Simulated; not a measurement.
# WH (doublet): the correlation ladder, def2-TZVP, part 2 of 2

Gaussian basis; def2-TZVP, core rule «outside noble gas», up to 4 orbitals frozen. The steps go on from the part before.

## Step 9: CCSDTQ on ROHF

in.yaml

```yaml
crystal:
  periodic: [false, false, false]
  atoms:
    - {symbol: W, position_ang: [0.000000, 0.000000, 0.000000]}
    - {symbol: H, position_ang: [0.000000, 0.000000, 1.689971]}
basis:
  gaussian: {orbitals: def2-TZVP}
magnetization: {spin_polarized: false, initial_magnetization: 1}
correlation: {method: ccsdtq, electrons: outside_noble_gas}
```

Run with:

```console
> dft run in.yaml --threads 2 --pin off --events-out ev --progress --plain --max-ram 49920MiB --backend cuda --devices 0, --max-vram 37GiB
```

Output:

```text
Functional definition: HF
  name "HF"
  cite "Fock, Z. Phys. 61, 126 (1930) doi:10.1007/BF01340294"
  parent pbe
  exchange = exact_x
  correlation = 0
681 factors; integrals over basis functions are off by at most 2.5e-7 eV
mean field evaluation 1: about -1815.4731 eV, gradient 1.6e1 eV
mean field evaluation 2: about -1815.4778 eV, gradient 1.6e1 eV
mean field evaluation 4: about -1816.4664 eV, gradient 1.9e0 eV
mean field evaluation 8: about -1816.5591 eV, gradient 3.4e-1 eV
mean field evaluation 16: about -1816.5663 eV, gradient 1.1e-6 eV
mean field evaluation 32: about -1817.3132 eV, gradient 1.2e-3 eV
mean field evaluation 64: about -1816.5659 eV, gradient 8.4e-2 eV
mean field evaluation 96: about -1817.1938 eV, gradient 6.5e-5 eV
mean field evaluation 128: about -1817.1179 eV, gradient 2.3e0 eV
mean field evaluation 160: about -1817.1202 eV, gradient 1.5e-2 eV
mean field evaluation 192: about -1817.3254 eV, gradient 1.4e0 eV
mean field evaluation 224: about -1817.1377 eV, gradient 4.7e-1 eV
mean field evaluation 256: about -1817.1320 eV, gradient 6.2e-1 eV
mean field evaluation 288: about -1817.3348 eV, gradient 3.5e-1 eV
mean field evaluation 320: about -1817.3199 eV, gradient 1.4e0 eV
mean field evaluation 352: about -1817.3233 eV, gradient 1.5e0 eV
mean field evaluation 384: about -1817.1971 eV, gradient 2.0e-3 eV
mean field evaluation 416: about -1817.1971 eV, gradient 1.0e-3 eV
mean field evaluation 448: about -1816.3431 eV, gradient 8.0e-1 eV
mean field evaluation 480: about -1816.5661 eV, gradient 1.1e-1 eV
mean field evaluation 512: about -1817.1943 eV, gradient 4.6e-2 eV
mean field evaluation 544: about -1816.2357 eV, gradient 3.8e-2 eV
mean field evaluation 576: about -1817.1574 eV, gradient 3.1e-1 eV
mean field evaluation 608: about -1816.6759 eV, gradient 1.8e-1 eV
mean field evaluation 640: about -1817.1844 eV, gradient 3.6e-1 eV
mean field evaluation 672: about -1816.7104 eV, gradient 5.6e0 eV
mean field evaluation 704: about -1816.2146 eV, gradient 6.9e-1 eV
mean field evaluation 736: about -1816.2787 eV, gradient 2.4e0 eV
mean field evaluation 768: about -1814.6589 eV, gradient 6.8e0 eV
mean field evaluation 800: about -1815.5566 eV, gradient 2.3e-1 eV
mean field evaluation 832: about -1813.4032 eV, gradient 4.7e0 eV
mean field evaluation 864: about -1814.5147 eV, gradient 7.5e-1 eV
mean field evaluation 896: about -1813.8203 eV, gradient 5.9e0 eV
mean field evaluation 928: about -1817.1938 eV, gradient 1.7e-2 eV
mean field evaluation 960: about -1817.2194 eV, gradient 7.8e-3 eV
mean field evaluation 992: about -1817.1392 eV, gradient 1.2e-1 eV
mean field evaluation 1024: about -1817.1374 eV, gradient 2.8e-1 eV
mean field evaluation 1056: about -1816.3489 eV, gradient 1.2e-2 eV
mean field evaluation 1088: about -1817.0807 eV, gradient 1.2e0 eV
mean field evaluation 1120: about -1815.5560 eV, gradient 7.6e0 eV
mean field evaluation 1152: about -1815.4710 eV, gradient 1.1e-1 eV
mean field evaluation 1184: about -1815.3275 eV, gradient 5.6e0 eV
mean field evaluation 1216: about -1815.6351 eV, gradient 4.5e0 eV
mean field evaluation 1248: about -1815.4565 eV, gradient 8.4e-1 eV
mean field evaluation 1280: about -1815.6638 eV, gradient 6.7e-1 eV
mean field evaluation 1312: about -1815.3622 eV, gradient 5.9e0 eV
mean field evaluation 1344: about -1816.0159 eV, gradient 4.8e0 eV
mean field evaluation 1376: about -1816.0667 eV, gradient 2.1e-1 eV
mean field evaluation 1408: about -1816.5621 eV, gradient 7.0e-2 eV
mean field evaluation 1440: about -1817.2194 eV, gradient 9.3e-4 eV
mean field evaluation 1472: about -1817.2194 eV, gradient 1.0e-3 eV
mean field evaluation 1504: about -1817.1202 eV, gradient 4.3e-3 eV
mean field evaluation 1536: about -1817.1397 eV, gradient 7.3e-4 eV
mean field evaluation 1568: about -1817.1170 eV, gradient 2.4e-1 eV
mean field evaluation 1600: about -1815.4711 eV, gradient 1.2e-3 eV
mean field evaluation 1632: about -1815.2385 eV, gradient 4.2e-3 eV
mean field evaluation 1664: about -1815.4748 eV, gradient 5.6e-2 eV
mean field evaluation 1696: about -1815.2412 eV, gradient 8.9e-2 eV
mean field evaluation 1728: about -1816.0548 eV, gradient 4.3e0 eV
mean field evaluation 1760: about -1815.7769 eV, gradient 1.7e0 eV
mean field evaluation 1792: about -1815.8559 eV, gradient 9.5e-1 eV
mean field evaluation 1824: about -1815.7711 eV, gradient 1.8e0 eV
mean field evaluation 1856: about -1815.2845 eV, gradient 3.9e0 eV
mean field evaluation 1888: about -1817.1938 eV, gradient 4.8e-4 eV
mean field evaluation 1920: about -1817.1397 eV, gradient 1.6e-2 eV
mean field evaluation 1952: about -1817.2180 eV, gradient 2.4e-1 eV
mean field evaluation 1984: about -1816.0594 eV, gradient 2.7e-1 eV
mean field evaluation 2016: about -1815.9608 eV, gradient 1.5e1 eV
mean field evaluation 2048: about -1815.8422 eV, gradient 5.2e0 eV
mean field evaluation 2080: about -1814.3592 eV, gradient 1.3e1 eV
mean field evaluation 2112: about -1815.4687 eV, gradient 4.5e0 eV
mean field evaluation 2144: about -1815.5411 eV, gradient 3.9e0 eV
mean field evaluation 2176: about -1814.5047 eV, gradient 1.9e0 eV
mean field evaluation 2208: about -1814.4993 eV, gradient 3.8e-1 eV
mean field evaluation 2240: about -1815.6314 eV, gradient 2.2e0 eV
mean field evaluation 2272: about -1816.3333 eV, gradient 7.1e-1 eV
mean field evaluation 2304: about -1816.8978 eV, gradient 4.5e0 eV
mean field evaluation 2336: about -1817.1202 eV, gradient 7.7e-3 eV
mean field evaluation 2368: about -1816.3489 eV, gradient 1.7e-2 eV
mean field evaluation 2400: about -1815.8615 eV, gradient 2.2e0 eV
mean field evaluation 2432: about -1816.5662 eV, gradient 5.0e-2 eV
mean field evaluation 2464: about -1817.1365 eV, gradient 5.9e-2 eV
mean field evaluation 2496: about -1816.2070 eV, gradient 6.1e-2 eV
mean field -1817.33780197 eV, -66.7859323865 hartree, gradient 1.2e-6 eV, S^2 0.750000; 46 other end points of the search recorded, 0 dependent functions left out
[... 16 lines left out ...]
determinant -1817.33780197 eV, -66.7859323865 hartree, with singles and doubles -1821.30216393 eV, -66.9316200017 hartree
determinant -1817.31323321 eV, -66.7850295014 hartree, with singles and doubles -1821.30370668 eV, -66.9316766966 hartree
determinant -1817.21944243 eV, -66.7815827536 hartree, with singles and doubles -1821.22471942 eV, -66.9287739682 hartree
determinant -1817.19708665 eV, -66.7807611940 hartree, with singles and doubles -1821.20979480 eV, -66.9282254986 hartree
determinant -1817.19382305 eV, -66.7806412587 hartree, with singles and doubles -1821.20378590 eV, -66.9280046755 hartree
determinant -1817.13966001 eV, -66.7786508037 hartree, with singles and doubles -1821.26784657 eV, -66.9303588619 hartree
determinant -1817.12017832 eV, -66.7779348650 hartree, with singles and doubles -1821.22521699 eV, -66.9287922537 hartree
determinant -1816.68100358 eV, -66.7617954909 hartree, with singles and doubles -1820.47788868 eV, -66.9013284447 hartree
determinant -1816.56626193 eV, -66.7575788131 hartree, with singles and doubles -1820.97570683 eV, -66.9196229244 hartree
determinant -1816.34890203 eV, -66.7495909841 hartree, with singles and doubles -1820.61324715 eV, -66.9063027766 hartree
determinant -1816.25920989 eV, -66.7462948587 hartree, with singles and doubles -1820.20573261 eV, -66.8913268936 hartree
determinant -1816.23575362 eV, -66.7454328566 hartree, with singles and doubles -1820.56195781 eV, -66.9044179283 hartree
determinant -1816.21000000 eV, -66.7444864287 hartree, with singles and doubles -1820.58012055 eV, -66.9050853967 hartree
determinant -1816.06765663 eV, -66.7392554064 hartree, with singles and doubles -1819.71694514 eV, -66.8733642855 hartree
determinant -1815.56726495 eV, -66.7208663514 hartree, with singles and doubles -1819.32259048 eV, -66.8588720190 hartree
determinant -1815.47479744 eV, -66.7174682329 hartree, with singles and doubles -1819.51209144 eV, -66.8658360510 hartree
determinant -1815.47108946 eV, -66.7173319671 hartree, with singles and doubles -1819.69496706 eV, -66.8725566060 hartree
determinant -1815.23852693 eV, -66.7087854518 hartree, with singles and doubles -1819.15354073 eV, -66.8526595551 hartree
determinant -1814.54806543 eV, -66.6834114595 hartree, with singles and doubles -1818.83910373 eV, -66.8411042087 hartree
determinant -1814.51540311 eV, -66.6822111416 hartree, with singles and doubles -1818.64540408 eV, -66.8339858779 hartree
determinant -1817.33780197 eV, -66.7859323865 hartree, with singles and doubles -1821.31601724 eV, -66.9321291012 hartree
determinant -1817.31323321 eV, -66.7850295014 hartree, with singles and doubles -1821.32857292 eV, -66.9325905139 hartree
determinant -1817.21944243 eV, -66.7815827536 hartree, with singles and doubles -1821.24363298 eV, -66.9294690286 hartree
determinant -1817.19708665 eV, -66.7807611940 hartree, with singles and doubles -1821.23929040 eV, -66.9293094420 hartree
determinant -1817.19382305 eV, -66.7806412587 hartree, with singles and doubles -1821.22083139 eV, -66.9286310857 hartree
determinant -1817.13966001 eV, -66.7786508037 hartree, with singles and doubles -1821.28422728 eV, -66.9309608416 hartree
determinant -1817.12017832 eV, -66.7779348650 hartree, with singles and doubles -1821.24713393 eV, -66.9295976863 hartree
determinant -1816.56626193 eV, -66.7575788131 hartree, with singles and doubles -1820.98417834 eV, -66.9199342465 hartree
[... 1 line left out ...]
unrestricted determinant -1818.70414535 eV, -66.8361445797 hartree, S^2 2.5910
4 core orbitals not correlated: weight in the atoms' cores, before any rotation towards them, 0.999 or more for the frozen orbitals, at most 0.000 for the correlated occupied ones
[... 1 line left out ...]
second order -3.39355826 eV of doubles, -0.01140417 eV of singles
[... 388 lines left out ...]
the amplitudes didn't converge, or were refused; trying again from the screening CCSD amplitudes
[... 367 lines left out ...]
Error: not converged in 300 cycles: update norm 4.322e-5, energy change 4.871e-7 eV, smallest ratio of the change in the update to the step in singles and doubles: 6.0e-3
```

Wall time 8.2 min (1 × H100 (card shared with other runs) with 2 threads of AMD EPYC 7R13, shared host); peak host memory 0.95 GiB.

The run did not converge; it gives no energy for the table.

## Step 10: CCSDTQ on UHF

in.yaml: that of step 9 with these lines changed.

```diff
@@ -7,3 +7,3 @@
   gaussian: {orbitals: def2-TZVP}
-magnetization: {spin_polarized: false, initial_magnetization: 1}
+magnetization: {spin_polarized: true, initial_magnetization: 1}
 correlation: {method: ccsdtq, electrons: outside_noble_gas}
```

The command is unchanged.

Output (excerpt; [...] marks lines left out):

```text
Functional definition: HF
  name "HF"
  cite "Fock, Z. Phys. 61, 126 (1930) doi:10.1007/BF01340294"
  parent pbe
[...]
681 factors; integrals over basis functions are off by at most 2.5e-7 eV
[...]
mean field -1818.70414535 eV, -66.8361445797 hartree, gradient 1.6e-6 eV, S^2 2.591016; 46 other end points of the search recorded, 0 dependent functions left out
determinant -1818.70414535 eV, -66.8361445797 hartree, with singles and doubles -1822.40607719 eV, -66.9721880654 hartree
determinant -1818.70266776 eV, -66.8360902793 hartree, with singles and doubles -1822.41034154 eV, -66.9723447775 hartree
determinant -1818.65481839 eV, -66.8343318475 hartree, with singles and doubles -1822.33274143 eV, -66.9694930262 hartree
determinant -1818.57313512 eV, -66.8313300423 hartree, with singles and doubles -1822.31155676 eV, -66.9687145038 hartree
determinant -1818.45288822 eV, -66.8269110506 hartree, with singles and doubles -1822.29336654 eV, -66.9680460256 hartree
[...]
determinant -1816.62721554 eV, -66.7598188171 hartree, with singles and doubles -1821.01142156 eV, -66.9209354166 hartree
determinant -1817.54940853 eV, -66.7937087842 hartree, with singles and doubles -1821.28737323 eV, -66.9310764534 hartree
4 core orbitals not correlated: weight in the atoms' cores, before any rotation towards them, 0.999 or more for the frozen orbitals, at most 0.000 for the correlated occupied ones
reference -1818.70414535 eV, -66.8361445797 hartree; 4, 3 occupied and 38, 39 virtual orbitals, 681 factors
second order -2.88475407 eV of doubles, -0.00000000 eV of singles
cycle   1  -3.23216346 eV  change   -3.5e-1 eV  update   8.0e-2
[...]
the amplitudes didn't converge, or were refused; trying again from the screening CCSD amplitudes
[...]
cycle  22  -5.08843363 eV  change   -3.9e-8 eV  update   1.1e-8
WARN: the results are in doubt because among natural orbitals full CI differs from the method by +2.455 eV
WARN: the results are in doubt because a second pair is broken (2.56)
Total energy: -1823.79257898 eV, -67.0231410666 hartree
In doubt: a second pair is broken (2.56)
In doubt: among natural orbitals full CI differs from the method by +2.455 eV
```

Run time: 7.9 min. Hardware: 1 × H100 (card shared with other runs) with 2 threads of AMD EPYC 7R13, shared host; peak host memory 0.95 GiB.

From the report: ⟨S²⟩ of the determinant 2.591 (pure doublet: 0.75); correlation -5.0884 eV; T1 0.168; largest double amplitude 0.76. The determinant of CCSDTQ (⟨S²⟩ 2.59) is far from a pure spin state, so its energy mixes those of several spin states; high orders of coupled cluster remove much of that, low ones don't. Mind the lines of doubt at the end of the log.

## Step 11: CASSCF and MRCISD+Q, 7 electrons in 7 orbitals

in.yaml

```yaml
crystal:
  periodic: [false, false, false]
  atoms:
    - {symbol: W, position_ang: [0.000000, 0.000000, 0.000000]}
    - {symbol: H, position_ang: [0.000000, 0.000000, 1.689971]}
basis:
  gaussian: {orbitals: def2-TZVP}
magnetization: {spin_polarized: false, initial_magnetization: 1}
correlation: {method: fic_mrcisd_q, electrons: outside_noble_gas, active_space: {window: {electrons: 7, orbitals: 7}, shells: [{species: H, l: s, shell: 1}, {species: W, l: s, shell: 6}, {species: W, l: d, shell: 5}]}}
```

Run with:

```console
> dft run in.yaml --threads 1 --pin off --events-out ev --progress --plain --max-ram 4160MiB --backend cpu
```

Output (excerpt; [...] marks lines left out):

```text
Functional definition: HF
  name "HF"
  cite "Fock, Z. Phys. 61, 126 (1930) doi:10.1007/BF01340294"
  parent pbe
[...]
681 factors; integrals over basis functions are off by at most 2.5e-7 eV
[...]
mean field -1817.33780197 eV, -66.7859323865 hartree, gradient 2.2e-6 eV, S^2 0.750000; 34 other end points of the search recorded, 0 dependent functions left out
reference -1817.33780197 eV, -66.7859323865 hartree; 8, 7 occupied and 38, 39 virtual orbitals, 681 factors
state -1818.77548113 eV, -66.8387661212 hartree
contracted CI cycle   1: correlation 0.00000000 eV, 0.0000000000 hartree, residual 1.30e1 eV
contracted CI cycle   2: correlation -2.74375824 eV, -0.1008312556 hartree, residual 2.27e0 eV
contracted CI cycle   3: correlation -2.85206544 eV, -0.1048114715 hartree, residual 7.84e-1 eV
contracted CI cycle   4: correlation -2.86954543 eV, -0.1054538496 hartree, residual 3.21e-1 eV
contracted CI cycle   5: correlation -2.87185201 eV, -0.1055386147 hartree, residual 1.26e-1 eV
contracted CI cycle   6: correlation -2.87218592 eV, -0.1055508855 hartree, residual 4.46e-2 eV
contracted CI cycle   7: correlation -2.87222681 eV, -0.1055523883 hartree, residual 1.74e-2 eV
contracted CI cycle   8: correlation -2.87223296 eV, -0.1055526143 hartree, residual 7.29e-3 eV
contracted CI cycle   9: correlation -2.87223395 eV, -0.1055526507 hartree, residual 2.56e-3 eV
contracted CI cycle  10: correlation -2.87223408 eV, -0.1055526556 hartree, residual 9.28e-4 eV
state -1818.77548113 eV, -66.8387661212 hartree; corrected -1821.84249625 eV, -66.9514768478 hartree
Total energy: -1821.84249625 eV, -66.9514768478 hartree
Checks for a lower state left out: starts, orbital_swaps
```

Wall time 7 s (1 thread of AMD EPYC 7R13, shared host).

From the report: 325 determinants; active occupations 1.96, 1.38, 1.01, 1.01, 0.80, 0.80, 0.04.

## Step 12: CASSCF and NEVPT2, 7 electrons in 7 orbitals

in.yaml

```yaml
crystal:
  periodic: [false, false, false]
  atoms:
    - {symbol: W, position_ang: [0.000000, 0.000000, 0.000000]}
    - {symbol: H, position_ang: [0.000000, 0.000000, 1.689971]}
basis:
  gaussian: {orbitals: def2-TZVP}
magnetization: {spin_polarized: false, initial_magnetization: 1}
correlation: {method: sc_nevpt2, electrons: outside_noble_gas, active_space: {window: {electrons: 7, orbitals: 7}, shells: [{species: H, l: s, shell: 1}, {species: W, l: s, shell: 6}, {species: W, l: d, shell: 5}]}}
```

The command is unchanged.

Output (excerpt; [...] marks lines left out):

```text
Functional definition: HF
  name "HF"
  cite "Fock, Z. Phys. 61, 126 (1930) doi:10.1007/BF01340294"
  parent pbe
[...]
681 factors; integrals over basis functions are off by at most 2.5e-7 eV
[...]
mean field -1817.33780197 eV, -66.7859323865 hartree, gradient 2.2e-6 eV, S^2 0.750000; 34 other end points of the search recorded, 0 dependent functions left out
reference -1817.33780197 eV, -66.7859323865 hartree; 8, 7 occupied and 38, 39 virtual orbitals, 681 factors
state -1818.77548113 eV, -66.8387661212 hartree
state -1818.77548113 eV, -66.8387661212 hartree; corrected -1821.02192116 eV, -66.9213212697 hartree
Total energy: -1821.02192116 eV, -66.9213212697 hartree
Checks for a lower state left out: starts, orbital_swaps
```

Run time: 6 s. Hardware: 1 thread of AMD EPYC 7R13, shared host.

From the report: 325 determinants; active occupations 1.96, 1.38, 1.01, 1.01, 0.80, 0.80, 0.04.

## Step 13: Natural occupations

Natural occupations of the CASSCF valence state about the gap (report; correlated orbitals 1 to 7): 1.964, 1.376, 1.009, 1.009, 0.803, 0.803, 0.036. The count of effectively unpaired electrons, Σ n²(2 − n)², is 4.59; a single determinant of this spin has 1.

## Step 14: Misses and costs

No level here is safe as a reference; RCCSDT(Q) serves as a yardstick only. Rows without a time are mean-field rows or come out of runs for another level: lower rungs of the coupled-cluster runs, CASSCF and MRCISD of the multireference runs, or the Hartree-Fock search.

Differences are taken before rounding.

```
          method  energy from the lowest ROHF (kcal/mol)  from RCCSDT(Q) (kcal/mol)           time
             UHF                                 -31.51                     +69.74               
            RMP2                                 -73.95                     +27.30               
            UMP2                                 -98.03                      +3.22               
            CISD                                 -85.49                     +15.76          5.5 s
           RCCSD                                 -91.01                     +10.25               
           UCCSD                                -126.32                     -25.07               
        RCCSD(T)                                 -97.02                      +4.23           37 s
        UCCSD(T)                                -148.70                     -47.45           38 s
          RCCSDT                                -100.16                      +1.09               
          UCCSDT                                -118.49                     -17.24               
          CISDTQ                                 -98.83                      +2.43     74 s (GPU)
       RCCSDT(Q)                                -101.25                          0        3.1 min
       UCCSDT(Q)                                -121.21                     -19.96        3.8 min
         UCCSDTQ                                -148.85                     -47.60  7.9 min (GPU)
  CASSCF valence                                 -33.15                     +68.10               
  NEVPT2 valence                                 -84.96                     +16.29            6 s
  MRCISD valence                                 -99.39                      +1.86               
MRCISD+Q valence                                -103.88                      -2.63            7 s
```

Some runs used a GPU and others CPU threads alone; cost is compared among the CPU runs only.

Among the levels timed on like hardware and quicker than the yardstick, those that no quicker one beats, quickest first: CISD (5.5 s, +15.76 kcal/mol); MRCISD+Q valence (7 s, -2.63 kcal/mol).

Left out of the table: ROHF (another determinant or state than the rows shown).

The program flags UCCSD(T), UCCSDT(Q), UCCSDTQ as in doubt (see the logs), so read those rows with care; the flags are broken pairs, large difference, other amplitudes, over screen.

## Step 15: Results

The summary covers parts 1 to 2.

| quantity | value |
| --- | --- |
| RCCSDT(Q) from the ROHF energy | -4.3907 eV |
| RMP2 from RCCSDT(Q) | +27.30 kcal/mol |
| UMP2 from RCCSDT(Q) | +3.22 kcal/mol |
| RCCSD from RCCSDT(Q) | +10.25 kcal/mol |
| RCCSD(T) from RCCSDT(Q) | +4.23 kcal/mol |
| UCCSD(T) from RCCSDT(Q) | -47.45 kcal/mol |
| UCCSDT(Q) from RCCSDT(Q) | -19.96 kcal/mol |
| NEVPT2 valence from RCCSDT(Q) | +16.29 kcal/mol |
| MRCISD+Q valence from RCCSDT(Q) | -2.63 kcal/mol |
| T1 diagnostic | 0.032 |
| effectively unpaired electrons | 4.59 |

RCCSD(T) misses by +4.23 kcal/mol, 4.2 % of the correlation energy. CCSD(T) misses by +4.23 kcal/mol on the restricted determinant and by -47.45 kcal/mol on the unrestricted one; the two need not hold the same state or core. The occupations show strong static correlation (4.6 unpaired electrons where one determinant has 1). Coupled cluster took another determinant than the lowest Hartree-Fock one. Warnings: spin contamination; coupled cluster took another determinant than the lowest.

The restricted and unrestricted ladders end 0.87 eV apart at CCSDT(Q), which points to two states or an unsound top rung; rows of one don't measure the error of the other.

With open shells the CI space here admits some higher excitations, so it is larger than plain CISD.
